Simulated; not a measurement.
# YAu (Pm-3m): test of the smearing width in Python

How much does the smearing width move the energy of YAu (Pm-3m)? The task is a test of the smearing width, for YAu (Pm-3m).

Computed with an electronic-structure code through its Python package. Level of theory: DFT PBEsol, plane waves, PAW.

**1. The structure**

Symmetry: Pm-3m, No. 221, cubic system. The conventional cell has a = 3.559 Å, b = 3.559 Å, c = 3.559 Å, α = 90.00°, β = 90.00°, γ = 90.00°. Y (site symmetry m-3m) has 8 Au at 3.08 Å as nearest neighbours. Au (site symmetry m-3m) has 8 Y at 3.08 Å as nearest neighbours.

The script holds or builds the structure itself.

**2. Script**

The input, smear.py:

```python
import dft as az
import matplotlib.pyplot as plt
import numpy as np

XC = "PBEsol"
CUTOFF_EV = 420
SCF_TOL = 1e-08


def main() -> None:
    vectors = np.array([
        [3.559, 0.0, 0.0],
        [0.0, 3.559, 0.0],
        [0.0, 0.0, 3.559],
    ])
    xtal = (
        az.Lattice.of(vectors)
        .atom("Y", (0.5, 0.5, 0.5))
        .atom("Au", (0.0, 0.0, 0.0))
    )

    calc = (
        xtal.calculation()
        .functional(XC)
        .basis(CUTOFF_EV)
        .kpoints(7)
        .scf(tolerance=SCF_TOL)
    )

    rows = []
    for value in [0.3, 0.2, 0.1, 0.05]:
        r = calc.occupations("fermi_dirac", width=value).run().report
        rows.append((value, r["free_energy_ev"] / len(r["lattice"]["sites"]), r["n_iterations"], r["n_kpoints"]))

    print("  width (eV)   F/atom (eV)    iterations      k-points")
    for row in rows:
        print(f"{str(row[0]):>12s}  {row[1]:12.5f}  {row[2]:12d}  {row[3]:12d}")

    for row in rows[:-1]:
        shift = 1000 * (row[1] - rows[-1][1])
        print(f"{row[0]}: {shift:+.2f} meV/atom" + ("  (within 1 meV)" if abs(shift) < 1 else ""))
    plt.figure(figsize=(4.5, 3))
    plt.plot([str(row[0]) for row in rows], [1000 * (row[1] - rows[-1][1]) for row in rows], "o-")
    plt.xlabel("width (eV)")
    plt.ylabel("F - F(last) (meV/atom)")
    plt.tight_layout()
    plt.savefig("smear.png", dpi=100)


if __name__ == "__main__":
    main()
```

**3. The calls as engine input**

The package turns the script's settings into the engine's input (first run):

```yaml
crystal:
  lattice:
    - [3.559, 0.0, 0.0]
    - [0.0, 3.559, 0.0]
    - [0.0, 0.0, 3.559]
  atoms:
    - { symbol: "Y", position: [0.5, 0.5, 0.5] }
    - { symbol: Au, position: [0.0, 0.0, 0.0] }
basis:
  ecutwfc: 420.0
kpoints:
  mp_grid:
    grid: [7, 7, 7]
hamiltonian:
  xc: pbesol
scf:
  convergence:
    dr2_threshold: 1.0e-08
  occupations:
    method: fermi_dirac
    width: 0.3
```

**4. Running it**

Run with:

```
$ python smear.py
```

Output:

```text
  width (eV)   F/atom (eV)    iterations      k-points
         0.3   -8402.05534             7            20
         0.2   -8401.99262             7            20
         0.1   -8401.95196             6            20
        0.05   -8401.94033             6            20
0.3: -115.00 meV/atom
0.2: -52.29 meV/atom
0.1: -11.63 meV/atom
```

Run time: 4.1 s. Hardware: 1 thread of Arm Neoverse V2, shared host; peak memory 0.39 GiB.

**5. Inputs of later runs**

The engine's inputs for the other runs:

Run 2, against run 1:

```diff
@@ -21 +21 @@
-    width: 0.3
+    width: 0.2
```

Run 3, against run 1:

```diff
@@ -21 +21 @@
-    width: 0.3
+    width: 0.1
```

Run 4, against run 1:

```diff
@@ -21 +21 @@
-    width: 0.3
+    width: 0.05
```

**6. What each run gave**

The 4 runs, in the order started:

```
run  width (eV)  energy from run 4 (meV/atom)  the same at zero width (meV/atom)  SCF cycles  CPU time (s)
  1         0.3                       -115.00                              -8.93           7          0.79
  2         0.2                        -52.29                              -4.48           7          0.57
  3         0.1                        -11.63                              -0.96           6          0.55
  4        0.05                          0.00                               0.00           6          0.53
```

Energies are free energies F = E - TS of the smeared occupations. 

**7. Summary of results**

| quantity | value |
| --- | --- |
| runs compared | 4 |
| last run but one, from the last | -11.63 meV/atom |
| within 5 meV/atom of the last run from | no earlier run |

What this shows: Going from 0.05 to 0.3 eV changes F by -115.0 meV an atom. With this scheme F falls roughly as the square of the width; the report's estimate for zero width (energy_sigma0_ev) moves by only -8.9 meV. Reading the output:
- The mesh is modest for a metal, so energies can be off by several to tens of meV an atom and pressures by half a GPa or more; differences at equal mesh fare better.
- The smearing is wide enough that free energy and stress hold a thermal part of the electrons.
- The narrowest width needs the finest mesh, so the last row is no converged reference.
- Spin-orbit coupling, which matters for elements this heavy, is left out.
